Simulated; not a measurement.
# AsS (doublet): PBE, BLYP, r2SCAN, B97M-V, PBE0, B3LYP, wB97M-V, B2PLYP over vertical spin and charge gaps, def2-QZVPP, part 2 of 3

Gaussian basis; def2-QZVPP, all electrons in the functionals, frozen cores in the correlation of double hybrids and RPA.

## 14. B97M-V, charge 0, doublet

Input file in.yaml:

```yaml
crystal:
  periodic: [false, false, false]
  atoms:
    - {symbol: S, position_ang: [0.000000, 0.000000, 0.000000]}
    - {symbol: As, position_ang: [0.000000, 0.000000, 2.011200]}
basis:
  gaussian: {orbitals: "def2-QZVPP.json"}
magnetization: {spin_polarized: true, initial_magnetization: 1}
hamiltonian: {xc: {name: B97M-V}}
```

On the command line:

```sh
$ dft run in.yaml --threads 1 --pin off --events-out ev --progress --plain --max-ram 2393MiB
```

What it wrote, cut to the lines that bear on the results:

```text
Functional definition: B97M-V
  name "B97M-V"
  cite "Mardirossian & Head-Gordon, J. Chem. Phys. 142, 074111 (2015) doi:10.1063/1.4907719"
  cite "Becke, J. Chem. Phys. 107, 8554 (1997) doi:10.1063/1.475007"
  cite "Vydrov & Van Voorhis, J. Chem. Phys. 133, 244103 (2010) doi:10.1063/1.3521275"
  # Of w^i u^j: cxij and so on, Table III.
[...]
  gx(w, u) = cx00 + cx01*u + cx02*u^2 + (cx10 + cx11*u)*w
[...]
  gos(w, u) = cos00 + cos01*u + cos03*u^3 + cos10*w + cos32*w^3*u^2
[...]
      + integral(e_c_pw_mod_opposite_spin*gos(b97_w_opposite, b97_u_opposite)) + vv10(b, c)
811 factors; their error is unknown
[...]
mean field -71664.19331461 eV, -2633.6105285770 hartree, gradient 2.5e-5 eV, S^2 0.756125; 1 other end points of the search recorded, 0 dependent functions left out
reference -71664.19335597 eV, -2633.6105300969 hartree; 25, 24 occupied and 134, 135 virtual orbitals, 811 factors
Total energy: -71664.19335597 eV, -2633.6105300969 hartree
```

Run time: 22 s. Hardware: 1 thread of Arm Neoverse V1, shared host; peak memory 0.34 GiB.

From the report: ⟨S²⟩ of the determinant 0.756 (pure doublet: 0.75).

## 15. B97M-V, charge 0, quartet

Changes to in.yaml since step 14:

```diff
@@ -7,3 +7,3 @@
   gaussian: {orbitals: "def2-QZVPP.json"}
-magnetization: {spin_polarized: true, initial_magnetization: 1}
+magnetization: {spin_polarized: true, initial_magnetization: 3}
 hamiltonian: {xc: {name: B97M-V}}
```

Same command.

What it wrote, cut to the lines that bear on the results:

```text
Functional definition: B97M-V
  name "B97M-V"
  cite "Mardirossian & Head-Gordon, J. Chem. Phys. 142, 074111 (2015) doi:10.1063/1.4907719"
  cite "Becke, J. Chem. Phys. 107, 8554 (1997) doi:10.1063/1.475007"
  cite "Vydrov & Van Voorhis, J. Chem. Phys. 133, 244103 (2010) doi:10.1063/1.3521275"
  # Of w^i u^j: cxij and so on, Table III.
[...]
  gx(w, u) = cx00 + cx01*u + cx02*u^2 + (cx10 + cx11*u)*w
[...]
  gos(w, u) = cos00 + cos01*u + cos03*u^3 + cos10*w + cos32*w^3*u^2
[...]
      + integral(e_c_pw_mod_opposite_spin*gos(b97_w_opposite, b97_u_opposite)) + vv10(b, c)
811 factors; their error is unknown
[...]
mean field -71661.69458041 eV, -2633.5187017889 hartree, gradient 1.8e-5 eV, S^2 3.762362; 6 other end points of the search recorded, 0 dependent functions left out
reference -71661.69462408 eV, -2633.5187033937 hartree; 26, 23 occupied and 133, 136 virtual orbitals, 811 factors
Total energy: -71661.69462408 eV, -2633.5187033937 hartree
```

Run time: 40 s. Hardware: 1 thread of Arm Neoverse V1, shared host; peak memory 0.37 GiB.

From the report: ⟨S²⟩ of the determinant 3.762 (pure quartet: 3.75).

From charge 0, doublet: +2.499 eV.

## 16. B97M-V, charge 1, singlet

Changes to in.yaml since step 15:

```diff
@@ -7,3 +7,4 @@
   gaussian: {orbitals: "def2-QZVPP.json"}
-magnetization: {spin_polarized: true, initial_magnetization: 3}
+total_charge: 1
+magnetization: {spin_polarized: true, initial_magnetization: 0}
 hamiltonian: {xc: {name: B97M-V}}
```

The command is unchanged.

What it wrote, cut to the lines that bear on the results:

```text
Functional definition: B97M-V
  name "B97M-V"
  cite "Mardirossian & Head-Gordon, J. Chem. Phys. 142, 074111 (2015) doi:10.1063/1.4907719"
  cite "Becke, J. Chem. Phys. 107, 8554 (1997) doi:10.1063/1.475007"
  cite "Vydrov & Van Voorhis, J. Chem. Phys. 133, 244103 (2010) doi:10.1063/1.3521275"
  # Of w^i u^j: cxij and so on, Table III.
[...]
  gx(w, u) = cx00 + cx01*u + cx02*u^2 + (cx10 + cx11*u)*w
[...]
  gos(w, u) = cos00 + cos01*u + cos03*u^3 + cos10*w + cos32*w^3*u^2
[...]
      + integral(e_c_pw_mod_opposite_spin*gos(b97_w_opposite, b97_u_opposite)) + vv10(b, c)
811 factors; their error is unknown
[...]
mean field -71656.25033495 eV, -2633.3186294585 hartree, gradient 1.1e-5 eV, S^2 0.000000; 1 other end points of the search recorded, 0 dependent functions left out
reference -71656.25038210 eV, -2633.3186311911 hartree; 24, 24 occupied and 135, 135 virtual orbitals, 811 factors
Total energy: -71656.25038210 eV, -2633.3186311911 hartree
```

Run time: 15 s. Hardware: 1 thread of Arm Neoverse V1, shared host; peak memory 0.26 GiB.

From the report: ⟨S²⟩ of the determinant 0.000 (pure singlet: 0.00).

From charge 0, doublet: +7.943 eV.

## 17. B97M-V, charge 1, triplet

Changes to in.yaml since step 16:

```diff
@@ -8,3 +8,3 @@
 total_charge: 1
-magnetization: {spin_polarized: true, initial_magnetization: 0}
+magnetization: {spin_polarized: true, initial_magnetization: 2}
 hamiltonian: {xc: {name: B97M-V}}
```

Same command.

What it wrote, cut to the lines that bear on the results:

```text
Functional definition: B97M-V
  name "B97M-V"
  cite "Mardirossian & Head-Gordon, J. Chem. Phys. 142, 074111 (2015) doi:10.1063/1.4907719"
  cite "Becke, J. Chem. Phys. 107, 8554 (1997) doi:10.1063/1.475007"
  cite "Vydrov & Van Voorhis, J. Chem. Phys. 133, 244103 (2010) doi:10.1063/1.3521275"
  # Of w^i u^j: cxij and so on, Table III.
[...]
  gx(w, u) = cx00 + cx01*u + cx02*u^2 + (cx10 + cx11*u)*w
[...]
  gos(w, u) = cos00 + cos01*u + cos03*u^3 + cos10*w + cos32*w^3*u^2
[...]
      + integral(e_c_pw_mod_opposite_spin*gos(b97_w_opposite, b97_u_opposite)) + vv10(b, c)
811 factors; their error is unknown
[...]
mean field -71653.63345036 eV, -2633.2224607237 hartree, gradient 2.9e-5 eV, S^2 2.010089; 9 other end points of the search recorded, 0 dependent functions left out
reference -71653.63350023 eV, -2633.2224625564 hartree; 25, 23 occupied and 134, 136 virtual orbitals, 811 factors
Total energy: -71653.63350023 eV, -2633.2224625564 hartree
```

It took 77 s on 1 thread of Arm Neoverse V1, shared host; peak memory 0.42 GiB.

From the report: ⟨S²⟩ of the determinant 2.010 (pure triplet: 2.00).

From charge 0, doublet: +10.560 eV.

## 18. PBE0, charge 0, doublet

Input file in.yaml:

```yaml
crystal:
  periodic: [false, false, false]
  atoms:
    - {symbol: S, position_ang: [0.000000, 0.000000, 0.000000]}
    - {symbol: As, position_ang: [0.000000, 0.000000, 2.011200]}
basis:
  gaussian: {orbitals: "def2-QZVPP.json"}
magnetization: {spin_polarized: true, initial_magnetization: 1}
hamiltonian: {xc: {name: PBE0}}
output: {orbitals: {seedname: orbitals}}
```

The command is unchanged.

What it wrote, cut to the lines that bear on the results:

```text
Functional definition: PBE0
  name "PBE0"
  cite "Adamo & Barone, J. Chem. Phys. 110, 6158 (1999) doi:10.1063/1.478522"
  cite "Perdew, Burke & Ernzerhof, Phys. Rev. Lett. 77, 3865 (1996) doi:10.1103/PhysRevLett.77.3865"
  parent pbe
[...]
928 factors; their error is unknown
[...]
mean field -71667.14617670 eV, -2633.7190442574 hartree, gradient 4.1e-5 eV, S^2 0.757325; 2 other end points of the search recorded, 0 dependent functions left out
reference -71667.14619787 eV, -2633.7190450354 hartree; 25, 24 occupied and 134, 135 virtual orbitals, 928 factors
Total energy: -71667.14619787 eV, -2633.7190450354 hartree
```

Run time: 10 s. Hardware: 1 thread of Arm Neoverse V1, shared host; peak memory 0.35 GiB.

From the report: ⟨S²⟩ of the determinant 0.757 (pure doublet: 0.75).

## 19. PBE0, charge 0, quartet

Changes to in.yaml since step 18:

```diff
@@ -7,3 +7,3 @@
   gaussian: {orbitals: "def2-QZVPP.json"}
-magnetization: {spin_polarized: true, initial_magnetization: 1}
+magnetization: {spin_polarized: true, initial_magnetization: 3}
 hamiltonian: {xc: {name: PBE0}}
```

The command is unchanged.

What it wrote, cut to the lines that bear on the results:

```text
Functional definition: PBE0
  name "PBE0"
  cite "Adamo & Barone, J. Chem. Phys. 110, 6158 (1999) doi:10.1063/1.478522"
  cite "Perdew, Burke & Ernzerhof, Phys. Rev. Lett. 77, 3865 (1996) doi:10.1103/PhysRevLett.77.3865"
  parent pbe
[...]
928 factors; their error is unknown
[...]
mean field -71664.79888514 eV, -2633.6327828837 hartree, gradient 2.9e-5 eV, S^2 3.761512; 1 other end points of the search recorded, 0 dependent functions left out
reference -71664.79890775 eV, -2633.6327837143 hartree; 26, 23 occupied and 133, 136 virtual orbitals, 928 factors
Total energy: -71664.79890775 eV, -2633.6327837143 hartree
```

It took 7.5 s on 1 thread of Arm Neoverse V1, shared host; peak memory 0.35 GiB.

From the report: ⟨S²⟩ of the determinant 3.762 (pure quartet: 3.75).

From charge 0, doublet: +2.347 eV.

## 20. PBE0, charge 1, singlet

Changes to in.yaml since step 19:

```diff
@@ -7,3 +7,4 @@
   gaussian: {orbitals: "def2-QZVPP.json"}
-magnetization: {spin_polarized: true, initial_magnetization: 3}
+total_charge: 1
+magnetization: {spin_polarized: true, initial_magnetization: 0}
 hamiltonian: {xc: {name: PBE0}}
```

Same command.

What it wrote, cut to the lines that bear on the results:

```text
Functional definition: PBE0
  name "PBE0"
  cite "Adamo & Barone, J. Chem. Phys. 110, 6158 (1999) doi:10.1063/1.478522"
  cite "Perdew, Burke & Ernzerhof, Phys. Rev. Lett. 77, 3865 (1996) doi:10.1103/PhysRevLett.77.3865"
  parent pbe
[...]
928 factors; their error is unknown
[...]
mean field -71659.09323072 eV, -2633.4231039511 hartree, gradient 4.0e-5 eV, S^2 0.000000; 2 other end points of the search recorded, 0 dependent functions left out
reference -71659.09325467 eV, -2633.4231048312 hartree; 24, 24 occupied and 135, 135 virtual orbitals, 928 factors
Total energy: -71659.09325467 eV, -2633.4231048312 hartree
```

It took 14 s on 1 thread of Arm Neoverse V1, shared host; peak memory 0.37 GiB.

From the report: ⟨S²⟩ of the determinant 0.000 (pure singlet: 0.00).

From charge 0, doublet: +8.053 eV.

## 21. PBE0, charge 1, triplet

Changes to in.yaml since step 20:

```diff
@@ -8,3 +8,3 @@
 total_charge: 1
-magnetization: {spin_polarized: true, initial_magnetization: 0}
+magnetization: {spin_polarized: true, initial_magnetization: 2}
 hamiltonian: {xc: {name: PBE0}}
```

Launched as before.

What it wrote, cut to the lines that bear on the results:

```text
Functional definition: PBE0
  name "PBE0"
  cite "Adamo & Barone, J. Chem. Phys. 110, 6158 (1999) doi:10.1063/1.478522"
  cite "Perdew, Burke & Ernzerhof, Phys. Rev. Lett. 77, 3865 (1996) doi:10.1103/PhysRevLett.77.3865"
  parent pbe
[...]
928 factors; their error is unknown
[...]
mean field -71656.65184068 eV, -2633.3333845219 hartree, gradient 4.1e-5 eV, S^2 2.009867; 5 other end points of the search recorded, 0 dependent functions left out
reference -71656.65186669 eV, -2633.3333854776 hartree; 25, 23 occupied and 134, 136 virtual orbitals, 928 factors
Total energy: -71656.65186669 eV, -2633.3333854776 hartree
```

Run time: 23 s. Hardware: 1 thread of Arm Neoverse V1, shared host; peak memory 0.38 GiB.

From the report: ⟨S²⟩ of the determinant 2.010 (pure triplet: 2.00).

From charge 0, doublet: +10.494 eV.

## 22. B3LYP, charge 0, doublet

Input file in.yaml:

```yaml
crystal:
  periodic: [false, false, false]
  atoms:
    - {symbol: S, position_ang: [0.000000, 0.000000, 0.000000]}
    - {symbol: As, position_ang: [0.000000, 0.000000, 2.011200]}
basis:
  gaussian: {orbitals: "def2-QZVPP.json"}
magnetization: {spin_polarized: true, initial_magnetization: 1}
hamiltonian: {xc: {name: B3LYP}}
```

The command is unchanged.

What it wrote, cut to the lines that bear on the results:

```text
Functional definition: B3LYP
  name "B3LYP"
  cite "Stephens, Devlin, Chabalowski & Frisch, J. Phys. Chem. 98, 11623 (1994) doi:10.1021/j100096a001"
  cite "Becke, Phys. Rev. A 38, 3098 (1988) doi:10.1103/PhysRevA.38.3098"
  cite "Lee, Yang & Parr, Phys. Rev. B 37, 785 (1988) doi:10.1103/PhysRevB.37.785"
  cite "Vosko, Wilk & Nusair, Can. J. Phys. 58, 1200 (1980) doi:10.1139/p80-159"
[...]
876 factors; their error is unknown
[...]
mean field -71680.03893342 eV, -2634.1928443279 hartree, gradient 2.2e-5 eV, S^2 0.754420; 3 other end points of the search recorded, 0 dependent functions left out
reference -71680.03910708 eV, -2634.1928507096 hartree; 25, 24 occupied and 134, 135 virtual orbitals, 876 factors
Total energy: -71680.03910708 eV, -2634.1928507096 hartree
```

Run time: 13 s. Hardware: 1 thread of Arm Neoverse V1, shared host; peak memory 0.35 GiB.

From the report: ⟨S²⟩ of the determinant 0.754 (pure doublet: 0.75).

## 23. B3LYP, charge 0, quartet

Changes to in.yaml since step 22:

```diff
@@ -7,3 +7,3 @@
   gaussian: {orbitals: "def2-QZVPP.json"}
-magnetization: {spin_polarized: true, initial_magnetization: 1}
+magnetization: {spin_polarized: true, initial_magnetization: 3}
 hamiltonian: {xc: {name: B3LYP}}
```

The command is unchanged.

What it wrote, cut to the lines that bear on the results:

```text
Functional definition: B3LYP
  name "B3LYP"
  cite "Stephens, Devlin, Chabalowski & Frisch, J. Phys. Chem. 98, 11623 (1994) doi:10.1021/j100096a001"
  cite "Becke, Phys. Rev. A 38, 3098 (1988) doi:10.1103/PhysRevA.38.3098"
  cite "Lee, Yang & Parr, Phys. Rev. B 37, 785 (1988) doi:10.1103/PhysRevB.37.785"
  cite "Vosko, Wilk & Nusair, Can. J. Phys. 58, 1200 (1980) doi:10.1139/p80-159"
[...]
876 factors; their error is unknown
[...]
mean field -71677.51841280 eV, -2634.1002169033 hartree, gradient 1.5e-5 eV, S^2 3.758208; 1 other end points of the search recorded, 0 dependent functions left out
reference -71677.51858843 eV, -2634.1002233578 hartree; 26, 23 occupied and 133, 136 virtual orbitals, 876 factors
Total energy: -71677.51858843 eV, -2634.1002233578 hartree
```

It took 8 s on 1 thread of Arm Neoverse V1, shared host; peak memory 0.35 GiB.

From the report: ⟨S²⟩ of the determinant 3.758 (pure quartet: 3.75).

From charge 0, doublet: +2.521 eV.

## 24. B3LYP, charge 1, singlet

Changes to in.yaml since step 23:

```diff
@@ -7,3 +7,4 @@
   gaussian: {orbitals: "def2-QZVPP.json"}
-magnetization: {spin_polarized: true, initial_magnetization: 3}
+total_charge: 1
+magnetization: {spin_polarized: true, initial_magnetization: 0}
 hamiltonian: {xc: {name: B3LYP}}
```

Launched as before.

What it wrote, cut to the lines that bear on the results:

```text
Functional definition: B3LYP
  name "B3LYP"
  cite "Stephens, Devlin, Chabalowski & Frisch, J. Phys. Chem. 98, 11623 (1994) doi:10.1021/j100096a001"
  cite "Becke, Phys. Rev. A 38, 3098 (1988) doi:10.1103/PhysRevA.38.3098"
  cite "Lee, Yang & Parr, Phys. Rev. B 37, 785 (1988) doi:10.1103/PhysRevB.37.785"
  cite "Vosko, Wilk & Nusair, Can. J. Phys. 58, 1200 (1980) doi:10.1139/p80-159"
[...]
876 factors; their error is unknown
[...]
mean field -71672.04888885 eV, -2633.8992156055 hartree, gradient 1.0e-5 eV, S^2 0.000000; 1 other end points of the search recorded, 0 dependent functions left out
reference -71672.04907511 eV, -2633.8992224505 hartree; 24, 24 occupied and 135, 135 virtual orbitals, 876 factors
Total energy: -71672.04907511 eV, -2633.8992224505 hartree
```

It took 8.5 s on 1 thread of Arm Neoverse V1, shared host; peak memory 0.34 GiB.

From the report: ⟨S²⟩ of the determinant 0.000 (pure singlet: 0.00).

From charge 0, doublet: +7.990 eV.

## 25. B3LYP, charge 1, triplet

Changes to in.yaml since step 24:

```diff
@@ -8,3 +8,3 @@
 total_charge: 1
-magnetization: {spin_polarized: true, initial_magnetization: 0}
+magnetization: {spin_polarized: true, initial_magnetization: 2}
 hamiltonian: {xc: {name: B3LYP}}
```

Same command.

What it wrote, cut to the lines that bear on the results:

```text
Functional definition: B3LYP
  name "B3LYP"
  cite "Stephens, Devlin, Chabalowski & Frisch, J. Phys. Chem. 98, 11623 (1994) doi:10.1021/j100096a001"
  cite "Becke, Phys. Rev. A 38, 3098 (1988) doi:10.1103/PhysRevA.38.3098"
  cite "Lee, Yang & Parr, Phys. Rev. B 37, 785 (1988) doi:10.1103/PhysRevB.37.785"
  cite "Vosko, Wilk & Nusair, Can. J. Phys. 58, 1200 (1980) doi:10.1139/p80-159"
[...]
876 factors; their error is unknown
[...]
mean field -71669.46320690 eV, -2633.8041935466 hartree, gradient 1.7e-5 eV, S^2 2.007036; 5 other end points of the search recorded, 0 dependent functions left out
reference -71669.46339508 eV, -2633.8042004622 hartree; 25, 23 occupied and 134, 136 virtual orbitals, 876 factors
Total energy: -71669.46339508 eV, -2633.8042004622 hartree
```

Run time: 22 s. Hardware: 1 thread of Arm Neoverse V1, shared host; peak memory 0.37 GiB.

From the report: ⟨S²⟩ of the determinant 2.007 (pure triplet: 2.00).

From charge 0, doublet: +10.576 eV.

(Part 2 of 3 ends here.)
